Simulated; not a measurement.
# Zr: stress in a strained cell

Aim: deform Zr (equal xx and yy strain of -1 %) and compute stress, forces and field gradients with LAPW, PAW and all-electron datasets made for the crystal.

Computed with an electronic-structure code (DFT PBEsol, scalar-relativistic, unless a step's input says otherwise).

### Step 1. The starting structure

It takes space group Im-3m (No. 229, cubic). Conventional cell: a = 3.620 Å, b = 3.620 Å, c = 3.620 Å, α = 90.00°, β = 90.00°, γ = 90.00°. Around Zr (site symmetry m-3m) lie 8 Zr at 3.14 Å.

Coordinates:

```cif
data_structure
_symmetry_space_group_name_H-M 'Im-3m'
_symmetry_Int_Tables_number 229
_cell_length_a 3.6200
_cell_length_b 3.6200
_cell_length_c 3.6200
_cell_angle_alpha 90.000
_cell_angle_beta 90.000
_cell_angle_gamma 90.000
_cell_volume 47.44
loop_
_atom_site_label
_atom_site_type_symbol
_atom_site_symmetry_multiplicity
_atom_site_Wyckoff_symbol
_atom_site_fract_x
_atom_site_fract_y
_atom_site_fract_z
_atom_site_occupancy
Zr1 Zr 2 a 0.00000 0.00000 0.00000 1
```

The file gives the conventional cell by its symmetry; the runs use the cell typed in the input.

### Step 2. After the deformation

Space group Im-3m before, I4/mmm after.

### Step 3. Full-potential LAPW

Contents of input.yaml:

```yaml
crystal:
  lattice:
    - [-1.7919, 1.7919, 1.81]
    - [1.7919, -1.7919, 1.81]
    - [1.7919, 1.7919, -1.81]
  atoms:
    - { symbol: Zr, position: [0.0, 0.0, 0.0] }
kpoints:
  mp_grid: { grid: [14, 14, 14] }
  band_path:
    path:
      - [0.0, 0.0, 0.0]
      - [0.0, 0.0, 0.5]
      - [0.25, 0.25, 0.25]
      - [0.0, 0.5, 0.0]
      - [0.0, 0.0, 0.0]
      - [0.5, 0.5, -0.5]
      - [0.495025, 0.504975, -0.495025]
      - [-0.495025, 0.495025, 0.495025]
      - [0.0, 0.0, 0.0]
    npoints: 5
scf:
  occupations: { method: fermi_dirac, width: 0.08 }
hamiltonian:
  xc: pbesol
  pseudopotentials: { kind: all_electron, lapw: { basis_error: 0.0005 } }
output:
  forces: true
  stress: true
  eigenvalues: true
```

The run is started by

```console
$ dft run input.yaml --threads 1 --pin off --max-ram 3072MiB --backend cpu --events-out ev --progress --plain --runs-dir out
```

The program printed (excerpt; [...] marks lines left out):

```text
LAPW: plane waves up to 7.137 Å⁻¹, error target 5.0e-4 eV per atom; small_component_spin mean_spin; Zr in spheres of 1.557 Å, 28 of its electrons in bands, Dirac shells []
[...]
Pseudopotentials: kind: all_electron
Pseudopotential: Zr, LAPW, valence charge 28, Koelling and Harmon's equation, gaussian nucleus
Functional definition: PBEsol
[...]
Crystal: 1 atoms, lattice volume = 23.247 Å³
Basis set: ecut = 194.0556641628637 eV, 141 PW (Γ), exchange–correlation at level 2
Bands: 18, of which v1, the nominal top of the filled ones, is band 14 counted from 1 (13 counted from 0)
Symmetry: 16 space group operations
Space group: I4/mmm (ITA 139), of the structure as read, at distance tolerance 2.9e-5 Å
k-points: 244 of 2744
[...]
SCF iter   1: F=—  HF=-97871.931187 eV  |F-HF|=—  |Δ(HF+E_count)|=         —  Δρ=1.38e-2  dr2=3.95e-2  ethr=1.39e-4  ⟨swp⟩=3.0  Hψ=28378  notcnv=0
[...]
the basis was enlarged: its passes take 170.1 KiB over the memory plan, 1 of 1 planned eigensolver slots
[...]
SCF iter   7: F=-97871.857757 eV  HF=-97871.857757 eV  |F-HF|=2.05e-9  |Δ(HF+E_count)|=   7.22e-8  Δρ=9.22e-6  dr2=1.23e-8  ethr=6.31e-9  ⟨swp⟩=2.0  Hψ=13076  notcnv=0
[...]
NSCF: frozen V_eff on 41 k-points
SCF converged after 7 iterations
Free energy (F): -97871.857757 eV
[...]
E sigma→0 (E₀):  -97871.838019 eV
Entropy (-TS):   -0.039477 eV (-39.477 meV/atom)
Fermi energy:    15.380520 eV
[...]
--- Forces (eV/Å), atoms counted from 1 ---
  atom   1  Zr     0.00000000    -0.00000000     0.00000000
[...]
--- Stress (GPa, compression-positive) ---
       -5.237781       0.000000       0.000000
        0.000000      -5.237781      -0.000000
        0.000000      -0.000000      -5.130323
  P = ⅓ Tr σ = -5.2020 GPa (-52.020 kbar)
--- Band table (eV; the first three rows and the last of 244) ---
  k-point 0: bands = ["-295.5406", "-295.5406", "-295.5401", "-152.9659", "-152.9659", "-152.9633", "-152.9627", "-152.9627", "-32.9971", "-10.5321", "-10.5314", "-10.5314", "9.9990", "16.4663", "16.4663", "16.5638", "18.9215", "19.0535"]
[...]
```

Run time: 17 s. Hardware: 1 thread of Arm Neoverse V2, shared host; peak memory 0.37 GiB.

Result: pressure -5.20 GPa; no gap.

### Step 4. PAW on the default files

Contents of input.yaml:

```yaml
crystal:
  lattice:
    - [-1.7919, 1.7919, 1.81]
    - [1.7919, -1.7919, 1.81]
    - [1.7919, 1.7919, -1.81]
  atoms:
    - { symbol: Zr, position: [0.0, 0.0, 0.0] }
kpoints:
  mp_grid: { grid: [14, 14, 14] }
scf:
  occupations: { method: fermi_dirac, width: 0.08 }
hamiltonian:
  xc: pbesol
  pseudopotentials: { kind: paw }
output:
  forces: true
  stress: true
  eigenvalues: true
  efg: { contact_densities: true }
```

The run is started by

```console
$ dft run input.yaml --threads 1 --pin off --max-ram 3072MiB --backend cpu --events-out ev --progress --plain --runs-dir out
```

The program printed (excerpt; [...] marks lines left out):

```text
Zr: output.efg is read without spin–orbit coupling, which moves field gradients at and beside such atoms by some per cent and up to a factor of two; PAW files take it under magnetization.noncollinear and magnetization.spin_orbit
[...]
Pseudopotentials: kind: paw
Pseudopotential: Zr, paw, valence charge 12, recommended cutoff 420 eV (normal)
Functional definition: PBEsol
[...]
Crystal: 1 atoms, lattice volume = 23.247 Å³
Basis set: ecut = 420 eV, 447 PW (Γ), exchange–correlation on 48×48×48 points (8 copies of the dense FFT grid, shifted against one another)
Bands: 10, of which v1, the nominal top of the filled ones, is band 6 counted from 1 (5 counted from 0)
Symmetry: 16 space group operations
Space group: I4/mmm (ITA 139), of the structure as read, at distance tolerance 2.9e-5 Å
k-points: 244 of 2744
[...]
SCF converged after 6 iterations
Free energy (F): -4128.564873 eV
[...]
E sigma→0 (E₀):  -4128.545137 eV
Entropy (-TS):   -0.039472 eV (-39.472 meV/atom)
Fermi energy:    13.610188 eV
[...]
--- Forces (eV/Å), atoms counted from 1 ---
  atom   1  Zr    -0.00000000     0.00000000    -0.00000000
[...]
--- Stress (GPa, compression-positive) ---
       -5.262338       0.000000       0.000000
        0.000000      -5.262338       0.000000
        0.000000      -0.000000      -5.154674
  P = ⅓ Tr σ = -5.2264 GPa (-52.264 kbar)
--- PAW observables at the nuclei: V_zz in 10²¹ V/m², potentials from the cell's mean, atoms counted from 1 ---
  atom   1  Zr V_zz =    -0.058351   η = 0.0000   by run symmetry: allowed
            electrostatic potential = -5928.255683 V   contact ρ = 489727.542146 e/Å³
--- Band table (eV; the first three rows and the last of 244) ---
  k-point 0: bands = ["-34.7687", "-12.3031", "-12.3025", "-12.3025", "8.2288", "14.6960", "14.6960", "14.7935", "17.1509", "17.2829"]
[...]
```

Wall time 3.7 s (1 thread of Arm Neoverse V2, shared host); peak memory 0.37 GiB.

Read from it: pressure -5.23 GPa; no gap; Vzz Zr -0.06 (η = 0.00) (10²¹ V/m²).

### Step 5. Datasets made for this crystal

Edit input.yaml of step 4 so:

```diff
@@ -13,3 +13,3 @@
   xc: pbesol
-  pseudopotentials: { kind: paw }
+  pseudopotentials: { kind: all_electron, datasets: crystal }
 output:
```

The run is started by

```console
$ dft run input.yaml --threads 1 --pin off --max-ram 3072MiB --backend cpu --events-out ev --progress --plain --runs-dir out
```

The program printed (excerpt; [...] marks lines left out):

```text
[...]
band count auto-derived: 11 (N_el = 12.0; filled up to band 6; 10 by the electrons, moments and atoms)
Zr: output.efg is read without spin–orbit coupling, which moves field gradients at and beside such atoms by some per cent and up to a factor of two; PAW files take it under magnetization.noncollinear and magnetization.spin_orbit
[...]
Pseudopotentials: kind: all_electron
Pseudopotential: Zr, paw, valence charge 12, recommended cutoff 240 eV (normal), Koelling and Harmon's equation, gaussian nucleus
Functional definition: PBEsol
[...]
Crystal: 1 atoms, lattice volume = 23.247 Å³
Basis set: ecut = 240 eV, 201 PW (Γ), exchange–correlation on 32×32×32 points (8 copies of the dense FFT grid, shifted against one another)
Bands: 11, of which v1, the nominal top of the filled ones, is band 6 counted from 1 (5 counted from 0)
Symmetry: 16 space group operations
[...]
In the spheres:  the bands' charges fall short by 3.6e-7 e at most (sound up to 1e-3)
Fermi energy:    15.380570 eV
[...]
  The terms above E_closure are by the made datasets' own strengths, without shells solved beside the bands.
--- Forces (eV/Å), atoms counted from 1 ---
  atom   1  Zr    -0.00000000     0.00000000     0.00000000
[...]
--- Stress (GPa, compression-positive) ---
       -5.237009       0.000000       0.000000
        0.000000      -5.237009      -0.000000
        0.000000      -0.000000      -5.129443
  P = ⅓ Tr σ = -5.2012 GPa (-52.012 kbar)
--- PAW observables at the nuclei: V_zz in 10²¹ V/m², potentials from the cell's mean, atoms counted from 1 ---
  atom   1  Zr V_zz =    -0.057633   η = 0.0000   by run symmetry: allowed
            electrostatic potential = -5926.382147 V   contact ρ = 489789.827481 e/Å³
--- Band table (eV; the first three rows and the last of 244) ---
  k-point 0: bands = ["-32.9969", "-10.5318", "-10.5312", "-10.5312", "9.9990", "16.4664", "16.4664", "16.5639", "18.9216"]
[...]
```

Wall time 7.4 s (1 thread of Arm Neoverse V2, shared host); peak memory 0.38 GiB.

Read from it: pressure -5.20 GPa; no gap; Vzz Zr -0.06 (η = 0.00) (10²¹ V/m²).

### Step 6. Stress and forces compared

Stress (GPa, compression positive):

| method | xx | yy | zz | yz | xz | xy |
| --- | --- | --- | --- | --- | --- | --- |
| LAPW | -5.24 | -5.24 | -5.13 | 0.00 | 0.00 | 0.00 |
| PAW | -5.26 | -5.26 | -5.15 | 0.00 | 0.00 | 0.00 |
| crystal datasets | -5.24 | -5.24 | -5.13 | 0.00 | 0.00 | 0.00 |

| method | pressure (GPa) | Vzz Zr (10²¹ V/m²) | SCF cycles, all passes |
| --- | --- | --- | --- |
| LAPW | -5.20 | – | 7 |
| PAW | -5.23 | -0.06 | 6 |
| crystal datasets | -5.20 | -0.06 | 6 |

### Step 7. Results

```
                                 quantity                                              value
                                 pressure  LAPW -5.20, PAW -5.23, crystal datasets -5.20 GPa
largest shear or deviatoric stress (LAPW)                                           0.07 GPa
```

What this shows: The largest part of the stress beyond the pressure is 0.07 GPa in size, in the zz component. No run of the undeformed cell stands beside it, so the pressure holds what the given cell had before the change. PAW: stress within 0.02 GPa of LAPW. Crystal datasets: stress within 0.01 GPa of LAPW.
